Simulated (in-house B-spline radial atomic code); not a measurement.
# Cf⁸⁺: excited configurations

Aim: the energies of several excited configurations of Cf⁸⁺ above a reference configuration, each from its own self-consistent run.

The numbers are computed with in-house B-spline radial atomic code version 1 (Dirac-Hartree-Fock, average of configuration, Fermi nucleus, basis-set limit), except any that are marked as measured or tabulated.

**1. The system**

* element: californium (Z = 98)
* charge: +8
* electrons: 90
* configuration: [Rn] 5f4
* Hamiltonian: Dirac-Coulomb
* nucleus: Fermi, rms radius 5.843 fm

The outer shells:

[Rn] 5f4
```
[Rn] core
5f [↑ ][↑ ][↑ ][↑ ][  ][  ][  ]
```

The boxes draw the filling by Hund's rule, which heavy ions in jj coupling don't follow; these runs average over all states of the configuration.

The run's settings:

```ini
Z = 98
electrons = 90.0
configuration = [Rn] 5f4
hamiltonian = dirac
method = hf
spin_polarised = False
nucleus = fermi
rms_radius = 5.843482606682491
mass_number = 251
atomic_mass = 251.079587171
speed_of_light = 137.035999084
```

This reference run was done before. Its total energy is -33044.516468 hartree, and its levels are (the highest eight at most):

```
orbital  occupation  energy (eV)  <r> (bohr)
  5p3/2           4      -403.81      0.6824
  5d3/2           4      -280.89      0.7437
  5d5/2           6      -267.29      0.7681
  6s1/2           2      -182.44       1.213
  6p1/2           2      -152.13       1.293
  5f5/2     1.71429      -135.30      0.9505
  5f7/2     2.28571      -133.13      0.9657
  6p3/2           4      -131.72       1.447
```

**2. Configuration [Rn] 5f3 9d1**

The settings differ from step 1 so:

```diff
@@ -2,3 +2,3 @@
 electrons = 90.0
-configuration = [Rn] 5f4
+configuration = [Rn] 5f3 9d1
 hamiltonian = dirac
```

Main fields of the result record, rounded:

```text
status: converged
scf [iteration, energy, orbital gradient]:
  - [1, -33016.0531274, 2.27]
  - [2, -33037.2851637, 0.457]
  - [3, -33040.2854611, 0.144]
  - [4, -33040.562801, 0.0566]
  - [5, -33040.5975281, 0.0165]
  - [6, -33040.6008034, 0.00419]
  - [7, -33040.6010715, 0.000319]
  - [8, -33040.6010725, 4.58e-05]
  - [9, -33040.6010726, 8.77e-07]
energy [hartree]: {"total": -33040.6010726, "kinetic": 41918.2261783, "nuclear": -86157.7254274, "coulomb": 11715.0729946, "exact_exchange": -516.174818085}
breit [hartree]: {"gaunt": 53.09272, "retardation": -5.555211, "frequency_dependence": -1.369468}
qed [hartree]: {"self_energy": 44.87497, "uehling": -12.39137, "wichmann_kroll": 0.7058366}
recoil [hartree]: 0.03969021
total_with_corrections [hartree]: -32961.2038995
orbitals [hartree, bohr; first row names the columns]:
  - ["name", "occ", "eps", "<r>"]
  - ["1s1/2", 2.0, -5002.5518, 0.0124]
  - ["2s1/2", 2.0, -969.45342, 0.051149]
  - ["2p1/2", 2.0, -936.20231, 0.041067]
  - ["2p3/2", 4.0, -742.51276, 0.052114]
  - ["3s1/2", 2.0, -257.23711, 0.13349]
  - ["3p1/2", 2.0, -242.05686, 0.12502]
  - ["3p3/2", 4.0, -196.27202, 0.14472]
  - ["3d3/2", 4.0, -172.73392, 0.12451]
  - ["3d5/2", 6.0, -163.86894, 0.13022]
  - ["4s1/2", 2.0, -73.862295, 0.28838]
  - ["4p1/2", 2.0, -66.834128, 0.2858]
  - ["4p3/2", 4.0, -54.360869, 0.32254]
  - ["4d3/2", 4.0, -43.264515, 0.31705]
  - ["4d5/2", 6.0, -41.012509, 0.32784]
  - ["5s1/2", 2.0, -21.702537, 0.58949]
  - ["5p1/2", 2.0, -18.725001, 0.60768]
  - ["5p3/2", 4.0, -15.510274, 0.68022]
  - ["4f5/2", 6.0, -26.382614, 0.31221]
  - ["4f7/2", 8.0, -25.773547, 0.31739]
  - ["5d3/2", 4.0, -10.96485, 0.73954]
  - ["5d5/2", 6.0, -10.459564, 0.76338]
  - ["6s1/2", 2.0, -7.2385868, 1.1954]
  - ["6p1/2", 2.0, -6.0967938, 1.2695]
  - ["6p3/2", 4.0, -5.3063103, 1.4143]
  - ["5f5/2", 1.2857, -5.5842221, 0.93064]
  - ["5f7/2", 1.7143, -5.5010711, 0.94461]
  - ["9d3/2", 0.4, -0.94545188, 6.8878]
  - ["9d5/2", 0.6, -0.93446497, 6.972]
sum_r [bohr^k]: {"-1": 879.4071, "1": 45.8741, "2": 86.43625}
energy_minus_base [hartree]: 3.91539575
energy_minus_base_with_corrections [hartree]: 3.92321499
```

Wall time 1.8 s (1 thread, shared host).

energy_minus_base is the energy less that of the reference run.

**3. [Xe] 4f14 5d9 5f4 6s2 6p6 10d1**

The settings differ from step 2 so:

```diff
@@ -2,3 +2,3 @@
 electrons = 90.0
-configuration = [Rn] 5f3 9d1
+configuration = [Xe] 4f14 5d9 5f4 6s2 6p6 10d1
 hamiltonian = dirac
```

From the record:

```text
status: converged
scf [iteration, energy, orbital gradient]:
  - [1, -33007.6282056, 2.26]
  - [2, -33031.2042247, 0.496]
  - [3, -33034.9318394, 0.162]
  - [4, -33035.2739552, 0.0631]
  - [5, -33035.315815, 0.0172]
  - [6, -33035.3199807, 0.00507]
  - [7, -33035.3203399, 0.000378]
  - [8, -33035.3203416, 6.16e-05]
  - [9, -33035.3203416, 1.14e-06]
  - [10, -33035.3203416, 1.67e-07]
energy [hartree]: {"total": -33035.3203416, "kinetic": 41912.7861464, "nuclear": -86131.8513553, "coulomb": 11698.5590028, "exact_exchange": -514.814135434}
breit [hartree]: {"gaunt": 53.07994, "retardation": -5.553222, "frequency_dependence": -1.369494}
qed [hartree]: {"self_energy": 44.87578, "uehling": -12.39172, "wichmann_kroll": 0.7058559}
recoil [hartree]: 0.03969059
total_with_corrections [hartree]: -32955.9335011
orbitals [hartree, bohr; first row names the columns]:
  - ["name", "occ", "eps", "<r>"]
  - ["1s1/2", 2.0, -5002.8212, 0.012401]
  - ["2s1/2", 2.0, -969.70774, 0.051148]
  - ["2p1/2", 2.0, -936.46181, 0.041066]
  - ["2p3/2", 4.0, -742.76524, 0.052112]
  - ["3s1/2", 2.0, -257.44301, 0.13349]
  - ["3p1/2", 2.0, -242.26657, 0.12501]
  - ["3p3/2", 4.0, -196.47604, 0.14471]
  - ["3d3/2", 4.0, -172.94417, 0.12451]
  - ["3d5/2", 6.0, -164.07699, 0.13022]
  - ["4s1/2", 2.0, -74.049796, 0.28837]
  - ["4p1/2", 2.0, -67.020601, 0.28579]
  - ["4p3/2", 4.0, -54.546757, 0.3225]
  - ["4d3/2", 4.0, -43.445772, 0.31734]
  - ["4d5/2", 6.0, -41.193219, 0.32816]
  - ["5s1/2", 2.0, -21.830221, 0.58865]
  - ["5p1/2", 2.0, -18.837189, 0.60666]
  - ["5p3/2", 4.0, -15.608188, 0.67902]
  - ["4f5/2", 6.0, -26.571573, 0.31205]
  - ["4f7/2", 8.0, -25.962275, 0.31723]
  - ["5d3/2", 3.6, -11.106007, 0.7374]
  - ["5d5/2", 5.4, -10.598955, 0.76094]
  - ["5f5/2", 1.7143, -5.6653742, 0.92598]
  - ["5f7/2", 2.2857, -5.5801048, 0.9398]
  - ["6s1/2", 2.0, -7.3102589, 1.192]
  - ["6p1/2", 2.0, -6.1643304, 1.2655]
  - ["6p3/2", 4.0, -5.3669878, 1.4098]
  - ["10d3/2", 0.4, -0.71015131, 9.2423]
  - ["10d5/2", 0.6, -0.70300437, 9.339]
sum_r [bohr^k]: {"-1": 879.1431, "1": 48.33981, "2": 129.3947}
energy_minus_base [hartree]: 9.1961267
energy_minus_base_with_corrections [hartree]: 9.1936133
```

Wall time 2.1 s (1 thread, shared host).

**4. Run with [Xe] 4f14 5d10 5f4 6s2 6p5 8p1**

The settings differ from step 3 so:

```diff
@@ -2,3 +2,3 @@
 electrons = 90.0
-configuration = [Xe] 4f14 5d9 5f4 6s2 6p6 10d1
+configuration = [Xe] 4f14 5d10 5f4 6s2 6p5 8p1
 hamiltonian = dirac
```

From the record:

```text
status: converged
scf [iteration, energy, orbital gradient]:
  - [1, -33015.2019236, 2.27]
  - [2, -33036.9111205, 0.548]
  - [3, -33040.6835096, 0.158]
  - [4, -33041.011948, 0.0584]
  - [5, -33041.0491631, 0.0191]
  - [6, -33041.0533234, 0.00459]
  - [7, -33041.0536538, 0.000324]
  - [8, -33041.0536546, 5.55e-05]
  - [9, -33041.0536546, 9.18e-07]
energy [hartree]: {"total": -33041.0536546, "kinetic": 41917.0609222, "nuclear": -86183.0585731, "coulomb": 11740.851381, "exact_exchange": -515.907384646}
breit [hartree]: {"gaunt": 53.07918, "retardation": -5.553281, "frequency_dependence": -1.368807}
qed [hartree]: {"self_energy": 44.87216, "uehling": -12.39096, "wichmann_kroll": 0.7058095}
recoil [hartree]: 0.03968637
total_with_corrections [hartree]: -32961.6698586
orbitals [hartree, bohr; first row names the columns]:
  - ["name", "occ", "eps", "<r>"]
  - ["1s1/2", 2.0, -5002.2819, 0.0124]
  - ["2s1/2", 2.0, -969.15091, 0.051148]
  - ["2p1/2", 2.0, -935.90589, 0.041067]
  - ["2p3/2", 4.0, -742.20869, 0.052113]
  - ["3s1/2", 2.0, -256.90624, 0.13349]
  - ["3p1/2", 2.0, -241.72723, 0.12502]
  - ["3p3/2", 4.0, -195.94121, 0.14472]
  - ["3d3/2", 4.0, -172.40741, 0.12451]
  - ["3d5/2", 6.0, -163.54136, 0.13022]
  - ["4s1/2", 2.0, -73.537641, 0.28841]
  - ["4p1/2", 2.0, -66.509099, 0.28584]
  - ["4p3/2", 4.0, -54.038883, 0.32259]
  - ["4d3/2", 4.0, -42.9448, 0.3171]
  - ["4d5/2", 6.0, -40.693401, 0.3279]
  - ["5s1/2", 2.0, -21.399999, 0.59038]
  - ["5p1/2", 2.0, -18.428646, 0.60945]
  - ["5p3/2", 4.0, -15.228954, 0.68302]
  - ["4f5/2", 6.0, -26.065245, 0.31228]
  - ["4f7/2", 8.0, -25.456491, 0.31746]
  - ["5d3/2", 4.0, -10.709883, 0.7421]
  - ["5d5/2", 6.0, -10.209921, 0.76642]
  - ["5f5/2", 1.7143, -5.343455, 0.94133]
  - ["5f7/2", 2.2857, -5.2636414, 0.95584]
  - ["6s1/2", 2.0, -6.9973246, 1.202]
  - ["6p1/2", 1.6667, -5.9095265, 1.2786]
  - ["6p3/2", 3.3333, -5.1425083, 1.4256]
  - ["8p1/2", 0.33333, -1.674518, 4.0041]
  - ["8p3/2", 0.66667, -1.572732, 4.2671]
sum_r [bohr^k]: {"-1": 879.6656, "1": 42.84451, "2": 51.48331}
energy_minus_base [hartree]: 3.46281371
energy_minus_base_with_corrections [hartree]: 3.45725581
```

Run time: 1.8 s. Hardware: 1 thread, shared host.

**5. [Xe] 4f14 5d10 5f4 6s2 6p5 10p1**

The settings differ from step 4 so:

```diff
@@ -2,3 +2,3 @@
 electrons = 90.0
-configuration = [Xe] 4f14 5d10 5f4 6s2 6p5 8p1
+configuration = [Xe] 4f14 5d10 5f4 6s2 6p5 10p1
 hamiltonian = dirac
```

From the record:

```text
status: converged
scf [iteration, energy, orbital gradient]:
  - [1, -33014.3074528, 2.27]
  - [2, -33036.2507277, 0.539]
  - [3, -33039.8976027, 0.156]
  - [4, -33040.2198136, 0.0593]
  - [5, -33040.2576575, 0.0191]
  - [6, -33040.2616695, 0.00451]
  - [7, -33040.2619901, 0.000301]
  - [8, -33040.2619911, 5.47e-05]
  - [9, -33040.2619911, 1.22e-06]
  - [10, -33040.2619911, 1.46e-07]
energy [hartree]: {"total": -33040.2619911, "kinetic": 41916.1955701, "nuclear": -86169.818692, "coulomb": 11729.2458566, "exact_exchange": -515.884725818}
breit [hartree]: {"gaunt": 53.07839, "retardation": -5.55316, "frequency_dependence": -1.368769}
qed [hartree]: {"self_energy": 44.87209, "uehling": -12.39096, "wichmann_kroll": 0.7058091}
recoil [hartree]: 0.03968531
total_with_corrections [hartree]: -32960.8789072
orbitals [hartree, bohr; first row names the columns]:
  - ["name", "occ", "eps", "<r>"]
  - ["1s1/2", 2.0, -5002.4166, 0.0124]
  - ["2s1/2", 2.0, -969.28415, 0.051148]
  - ["2p1/2", 2.0, -936.03933, 0.041066]
  - ["2p3/2", 4.0, -742.34185, 0.052113]
  - ["3s1/2", 2.0, -257.03833, 0.13349]
  - ["3p1/2", 2.0, -241.85933, 0.12502]
  - ["3p3/2", 4.0, -196.07318, 0.14472]
  - ["3d3/2", 4.0, -172.53963, 0.12451]
  - ["3d5/2", 6.0, -163.67354, 0.13022]
  - ["4s1/2", 2.0, -73.668802, 0.28841]
  - ["4p1/2", 2.0, -66.640205, 0.28584]
  - ["4p3/2", 4.0, -54.169819, 0.32259]
  - ["4d3/2", 4.0, -43.075924, 0.31709]
  - ["4d5/2", 6.0, -40.824478, 0.3279]
  - ["5s1/2", 2.0, -21.529196, 0.59036]
  - ["5p1/2", 2.0, -18.557689, 0.60943]
  - ["5p3/2", 4.0, -15.357552, 0.68298]
  - ["4f5/2", 6.0, -26.196422, 0.31227]
  - ["4f7/2", 8.0, -25.587652, 0.31746]
  - ["5d3/2", 4.0, -10.83826, 0.74197]
  - ["5d5/2", 6.0, -10.338154, 0.76628]
  - ["5f5/2", 1.7143, -5.4703535, 0.94065]
  - ["5f7/2", 2.2857, -5.3904284, 0.95511]
  - ["6s1/2", 2.0, -7.1205271, 1.2015]
  - ["6p1/2", 1.6667, -6.0318585, 1.278]
  - ["6p3/2", 3.3333, -5.26325, 1.4243]
  - ["10p1/2", 0.33333, -0.83903669, 7.9922]
  - ["10p3/2", 0.66667, -0.80274496, 8.3571]
sum_r [bohr^k]: {"-1": 879.5305, "1": 46.88967, "2": 107.5047}
energy_minus_base [hartree]: 4.25447717
energy_minus_base_with_corrections [hartree]: 4.24820725
```

It took 2.1 s on 1 thread, shared host.

Radial density 4πr²n(r) and radial functions P(r) = rR(r):

```
r (bohr)      4πr²n    5f7/2    6p3/2   10p3/2
 0.00198      70.26   0.0000   0.0065   0.0015
 0.00329      110.9   0.0000   0.0157   0.0035
 0.00545      148.0   0.0000   0.0362   0.0081
 0.00902      156.3   0.0001   0.0769   0.0171
  0.0150      138.1   0.0009   0.1440   0.0321
  0.0248      159.8   0.0051   0.2073   0.0461
  0.0411      191.7   0.0260   0.1591   0.0353
  0.0681      156.7   0.1081  -0.1083  -0.0243
   0.113      189.1   0.3269  -0.2793  -0.0618
   0.187      120.9   0.5913   0.1898   0.0435
   0.310      127.2   0.3627   0.2653   0.0544
   0.514      49.79  -0.5991  -0.5697  -0.1253
   0.852      29.46  -1.1377   0.1917   0.0872
    1.41      9.569  -0.6249   1.0266   0.0574
    2.34     0.5560  -0.1010   0.3302  -0.1860
    3.88    0.04169  -0.0024   0.0115   0.2291
    6.42    0.02931   0.0000   0.0000  -0.2016
    10.6     0.1389   0.0000   0.0001   0.3888
    17.6  2.679e-05   0.0000   0.0000   0.0058
    29.2  1.441e-10   0.0000   0.0000   0.0000
```

On the record's full grid the radial density has clear maxima near r = 0.0070, 0.041, 0.11, 0.24, 5.0, 8.3 bohr.

**6. [Rn] 5f3 10s1**

The settings differ from step 5 so:

```diff
@@ -2,3 +2,3 @@
 electrons = 90.0
-configuration = [Xe] 4f14 5d10 5f4 6s2 6p5 10p1
+configuration = [Rn] 5f3 10s1
 hamiltonian = dirac
```

From the record:

```text
status: converged
scf [iteration, energy, orbital gradient]:
  - [1, -33015.9845204, 2.27]
  - [2, -33037.3091655, 0.45]
  - [3, -33040.2486526, 0.151]
  - [4, -33040.5239542, 0.0586]
  - [5, -33040.5591161, 0.016]
  - [6, -33040.5623407, 0.00418]
  - [7, -33040.5626001, 0.000323]
  - [8, -33040.5626013, 4.13e-05]
  - [9, -33040.5626013, 8.11e-07]
energy [hartree]: {"total": -33040.5626013, "kinetic": 41918.3267673, "nuclear": -86156.4005174, "coulomb": 11713.6823488, "exact_exchange": -516.171200063}
breit [hartree]: {"gaunt": 53.09292, "retardation": -5.555219, "frequency_dependence": -1.369456}
qed [hartree]: {"self_energy": 44.87555, "uehling": -12.39154, "wichmann_kroll": 0.7058455}
recoil [hartree]: 0.03968993
total_with_corrections [hartree]: -32961.1648057
orbitals [hartree, bohr; first row names the columns]:
  - ["name", "occ", "eps", "<r>"]
  - ["1s1/2", 2.0, -5002.5674, 0.0124]
  - ["2s1/2", 2.0, -969.46997, 0.051149]
  - ["2p1/2", 2.0, -936.21858, 0.041067]
  - ["2p3/2", 4.0, -742.52912, 0.052114]
  - ["3s1/2", 2.0, -257.25348, 0.13349]
  - ["3p1/2", 2.0, -242.07305, 0.12502]
  - ["3p3/2", 4.0, -196.28814, 0.14472]
  - ["3d3/2", 4.0, -172.75006, 0.12451]
  - ["3d5/2", 6.0, -163.88505, 0.13022]
  - ["4s1/2", 2.0, -73.878394, 0.28838]
  - ["4p1/2", 2.0, -66.849933, 0.2858]
  - ["4p3/2", 4.0, -54.376646, 0.32254]
  - ["4d3/2", 4.0, -43.280155, 0.31705]
  - ["4d5/2", 6.0, -41.028134, 0.32784]
  - ["5s1/2", 2.0, -21.718255, 0.58948]
  - ["5p1/2", 2.0, -18.740216, 0.60769]
  - ["5p3/2", 4.0, -15.525486, 0.68022]
  - ["4f5/2", 6.0, -26.398328, 0.31221]
  - ["4f7/2", 8.0, -25.789253, 0.31739]
  - ["5d3/2", 4.0, -10.979846, 0.73954]
  - ["5d5/2", 6.0, -10.474542, 0.76338]
  - ["6s1/2", 2.0, -7.2535915, 1.1951]
  - ["6p1/2", 2.0, -6.1108359, 1.2694]
  - ["6p3/2", 4.0, -5.3202216, 1.4143]
  - ["5f5/2", 1.2857, -5.5990735, 0.93054]
  - ["5f7/2", 1.7143, -5.5159057, 0.9445]
  - ["10s1/2", 1.0, -0.90037887, 7.5459]
sum_r [bohr^k]: {"-1": 879.3936, "1": 46.48046, "2": 95.99426}
energy_minus_base [hartree]: 3.95386699
energy_minus_base_with_corrections [hartree]: 3.9623087
```

Wall time 1.7 s (1 thread, shared host).

**7. Run with [Xe] 4f14 5d9 5f4 6s2 6p6 7d1**

The settings differ from step 6 so:

```diff
@@ -2,3 +2,3 @@
 electrons = 90.0
-configuration = [Rn] 5f3 10s1
+configuration = [Xe] 4f14 5d9 5f4 6s2 6p6 7d1
 hamiltonian = dirac
```

From the record:

```text
status: converged
scf [iteration, energy, orbital gradient]:
  - [1, -33009.1748656, 2.26]
  - [2, -33032.2844852, 0.504]
  - [3, -33036.2138378, 0.161]
  - [4, -33036.5616824, 0.0619]
  - [5, -33036.6029648, 0.0176]
  - [6, -33036.6071758, 0.00501]
  - [7, -33036.6075425, 0.000353]
  - [8, -33036.6075438, 6.16e-05]
  - [9, -33036.6075439, 1.37e-06]
  - [10, -33036.6075439, 1.9e-07]
energy [hartree]: {"total": -33036.6075439, "kinetic": 41914.0289338, "nuclear": -86154.1987115, "coulomb": 11718.4270198, "exact_exchange": -514.864786039}
breit [hartree]: {"gaunt": 53.08032, "retardation": -5.553302, "frequency_dependence": -1.369474}
qed [hartree]: {"self_energy": 44.8756, "uehling": -12.39167, "wichmann_kroll": 0.7058532}
recoil [hartree]: 0.03969267
total_with_corrections [hartree]: -32957.2205188
orbitals [hartree, bohr; first row names the columns]:
  - ["name", "occ", "eps", "<r>"]
  - ["1s1/2", 2.0, -5002.5924, 0.0124]
  - ["2s1/2", 2.0, -969.47871, 0.051148]
  - ["2p1/2", 2.0, -936.23272, 0.041066]
  - ["2p3/2", 4.0, -742.53627, 0.052112]
  - ["3s1/2", 2.0, -257.21584, 0.13349]
  - ["3p1/2", 2.0, -242.03924, 0.12501]
  - ["3p3/2", 4.0, -196.24907, 0.14471]
  - ["3d3/2", 4.0, -172.71691, 0.12451]
  - ["3d5/2", 6.0, -163.84983, 0.13022]
  - ["4s1/2", 2.0, -73.824613, 0.28837]
  - ["4p1/2", 2.0, -66.795483, 0.28579]
  - ["4p3/2", 4.0, -54.32197, 0.3225]
  - ["4d3/2", 4.0, -43.221206, 0.31734]
  - ["4d5/2", 6.0, -40.96876, 0.32817]
  - ["5s1/2", 2.0, -21.609056, 0.5887]
  - ["5p1/2", 2.0, -18.616479, 0.60672]
  - ["5p3/2", 4.0, -15.388264, 0.67912]
  - ["4f5/2", 6.0, -26.346734, 0.31206]
  - ["4f7/2", 8.0, -25.737483, 0.31724]
  - ["5d3/2", 3.6, -10.88716, 0.73756]
  - ["5d5/2", 5.4, -10.380422, 0.76114]
  - ["5f5/2", 1.7143, -5.4490165, 0.92724]
  - ["5f7/2", 2.2857, -5.3639666, 0.94113]
  - ["6s1/2", 2.0, -7.1001387, 1.1933]
  - ["6p1/2", 2.0, -5.9569879, 1.2671]
  - ["6p3/2", 4.0, -5.1630221, 1.4122]
  - ["7d3/2", 0.4, -2.014404, 3.1413]
  - ["7d5/2", 0.6, -1.979658, 3.2012]
sum_r [bohr^k]: {"-1": 879.3711, "1": 42.24005, "2": 44.23587}
energy_minus_base [hartree]: 7.90892443
energy_minus_base_with_corrections [hartree]: 7.90659563
```

It took 1.8 s on 1 thread, shared host.

**8. The excitation energies**

| net move | configuration | energy above the reference (eV) | with Breit, QED, recoil (eV) | largest <r> (bohr) |
| --- | --- | --- | --- | --- |
| 6p → 8p | [Xe] 4f14 5d10 5f4 6s2 6p5 8p1 | 94.228 | 94.077 | 4.27 |
| 5f → 9d | [Rn] 5f3 9d1 | 106.54 | 106.76 | 6.97 |
| 5f → 10s | [Rn] 5f3 10s1 | 107.59 | 107.82 | 7.55 |
| 6p → 10p | [Xe] 4f14 5d10 5f4 6s2 6p5 10p1 | 115.77 | 115.60 | 8.36 |
| 5d → 7d | [Xe] 4f14 5d9 5f4 6s2 6p6 7d1 | 215.21 | 215.15 | 3.20 |
| 5d → 10d | [Xe] 4f14 5d9 5f4 6s2 6p6 10d1 | 250.24 | 250.17 | 9.34 |

Quantum defects of the promoted electron, δ = n − ζ/√(−2ε) with ζ = 9 and ε its orbital energy in hartree:

| promotion | δ |
| --- | --- |
| 6p → 8p | 2.979 |
| 5f → 9d | 2.432 |
| 5f → 10s | 3.293 |
| 6p → 10p | 2.950 |
| 5d → 7d | 2.493 |
| 5d → 10d | 2.425 |

The lowest of them is 6p → 8p at 94.228 eV and the highest 5d → 10d at 250.24 eV. Koopmans' estimate of the ionisation threshold is 131.72 eV; 2 configurations exceed it by over 2 % and could autoionise. Two partly filled shells share a symmetry and can mix in the average, which may lower the energy, for: 6p → 8p; 6p → 10p; 5d → 7d; 5d → 10d. These are averages over configurations, without correlation, not spectroscopic levels.
